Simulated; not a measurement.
**MgSiN: a trial structure relaxed**

The task: take a trial cell of MgSiN to zero force and stress.

Computed with an electronic-structure code (DFT PBE, scalar-relativistic, plane waves, PAW, unless a step's input says otherwise).

### 1 The structure to begin with

The structure is tetragonal, space group P4/mmm (No. 123). Conventional cell: a = 3.373 Å, b = 3.373 Å, c = 3.436 Å, α = 90.00°, β = 90.00°, γ = 90.00°. Around Mg (site symmetry 4/mmm) lie 2 Si at 1.72 Å. Si (site symmetry 4/mmm) has 2 Mg at 1.72 Å as nearest neighbours. N (site symmetry 4/mmm) is surrounded by 4 Si at 2.39 Å.

Structure file:

```
Mg Si N
1.0
     3.37332    0.00000    0.00000
     0.00000    3.37332    0.00000
     0.00000    0.00000    3.43587
Mg Si N
1 1 1
Direct
  0.50000 0.50000 0.50000
  0.50000 0.50000 0.00000
  0.00000 0.00000 0.00000
```

A structure generator made this guess: species swapped into a database cell of DyCoC (P4/mmm, No. 123), with N on the Dy sites, Mg on the Co sites and Si on the C sites. Its size is a rough estimate.

### 2 Probe: one point on a coarse mesh

input.yaml reads:

```yaml
crystal:
  lattice:
    - [3.37331851, 0.0, 0.0]
    - [0.0, 3.37331851, 0.0]
    - [0.0, 0.0, 3.43586741]
  atoms:
    - { symbol: Mg, position: [0.5, 0.5, 0.5] }
    - { symbol: Si, position: [0.5, 0.5, 0.0] }
    - { symbol: "N", position: [0.0, 0.0, 0.0] }
basis:
  ecutwfc: 420
kpoints:
  mp_grid: { grid: [6, 6, 6] }
hamiltonian:
  xc: pbe
scf:
  occupations: { method: gaussian, width: 0.1 }
  lower_state_search: "off"
output:
  forces: true
  stress: true
  eigenvalues: true
```

The run is started by

```bash
> dft run input.yaml --threads 1 --pin off --max-ram 2560MiB --backend cpu --events-out ev --progress --plain --runs-dir out
```

Standard output, shortened:

```text
[...]
SCF converged after 6 iterations
Free energy (F): -2929.818346 eV
[...]
E sigma→0 (E₀):  -2929.815440 eV
Entropy (-TS):   -0.005813 eV (-1.938 meV/atom)
Fermi energy:    8.726365 eV
[...]
--- Forces (eV/Å), atoms counted from 1 ---
  atom   1  Mg     0.00000000    -0.00000000    -0.00000000
  atom   2  Si    -0.00000000    -0.00000000     0.00000000
  atom   3  N     -0.00000000     0.00000000     0.00000000
[...]
--- Stress (GPa, compression-positive) ---
      -24.643061      -0.000000       0.000000
       -0.000000     -24.643061       0.000000
        0.000000       0.000000     277.270283
  P = ⅓ Tr σ = 75.9947 GPa (759.947 kbar)
--- Band table (eV; the first three rows and the last of 40) ---
  k-point 0: bands = ["-68.8293", "-36.1821", "-35.2983", "-35.2983", "-6.3839", "1.9242", "5.3710", "5.3710", "5.9908", "11.1087", "11.5677", "12.0136", "13.4493", "13.4493"]
[...]
```

It took 0.78 s on 1 thread of Intel Xeon 6975P-C (Granite Rapids), shared host; peak memory 0.32 GiB.

The probe gives pressure 76.0 GPa, largest force 0.00 eV/Å, gap on this mesh none (metal). A cheap, loose relaxation comes first.

### 3 Spin check on a coarse mesh

input.yaml: that of step 2 with these lines changed.

```diff
@@ -8,3 +8,3 @@
     - { symbol: Si, position: [0.5, 0.5, 0.0] }
-    - { symbol: "N", position: [0.0, 0.0, 0.0] }
+    - { symbol: "N", position: [0.0, 0.0, 0.0], spin: 1.0 }
 basis:
@@ -22 +22,4 @@
   eigenvalues: true
+  populations: true
+magnetization:
+  spin_polarized: true
```

The run is started by

```bash
> dft run input.yaml --threads 1 --pin off --max-ram 2560MiB --backend cpu --events-out ev --progress --plain --runs-dir out
```

Standard output, shortened:

```text
[...]
SCF converged after 18 iterations
Magnetization: 0.0000 μB (9.5000 up, 9.5000 down)
Absolute magnetization: 0.0000 μB (∫|ρ↑−ρ↓|, with the PAW one-centre terms)
Spin contamination: 0.0000 ħ² per cell (⟨S²⟩ above its minimum at these occupations)
Per-site moments (μB) at R_I (Å): [(1.6971279930469857e-7, 0.7086476533125001), (1.5717807518550846e-7, 0.7086476533125001), (-2.6905865890500675e-7, 0.9839347623282789)]
[...]
  P = ⅓ Tr σ = 75.9940 GPa (759.940 kbar)
--- Band table (eV; the first three rows and the last of 80) ---
  k-point 0 ↑: bands = ["-68.8293", "-36.1820", "-35.2983", "-35.2983", "-6.3839", "1.9243", "5.3710", "5.3710", "5.9907", "11.1087", "11.5677", "12.0136", "13.4493", "13.4493"]
[...]
--- Löwdin populations: 3 sites ---
  site symbol       q [e]    m [muB]
     0     Mg      8.4700     0.0000
     1     Si      4.4604     0.0000
     2      N      5.8251    -0.0000
  spilling = 0.012865 (of n_electrons = 19.000000)
```

It took 2.7 s on 1 thread of Intel Xeon 6975P-C (Granite Rapids), shared host; peak memory 0.33 GiB.

Per atom:

| atom | Löwdin electrons |
| --- | --- |
| Mg1 | 8.47 |
| Si2 | 4.46 |
| N3 | 5.83 |

The Löwdin counts miss 0.24 of the 19 electrons, which the atomic orbitals do not span, so they are no charges.

The same cell is solved with trial moments on N. The largest site moment that stays is 0.00 μB and the cell's total 0.00 μB. The workflow keeps spin only above 0.25 μB on a site, so the next run goes without spin.

(Part 1 of 3 ends here.)
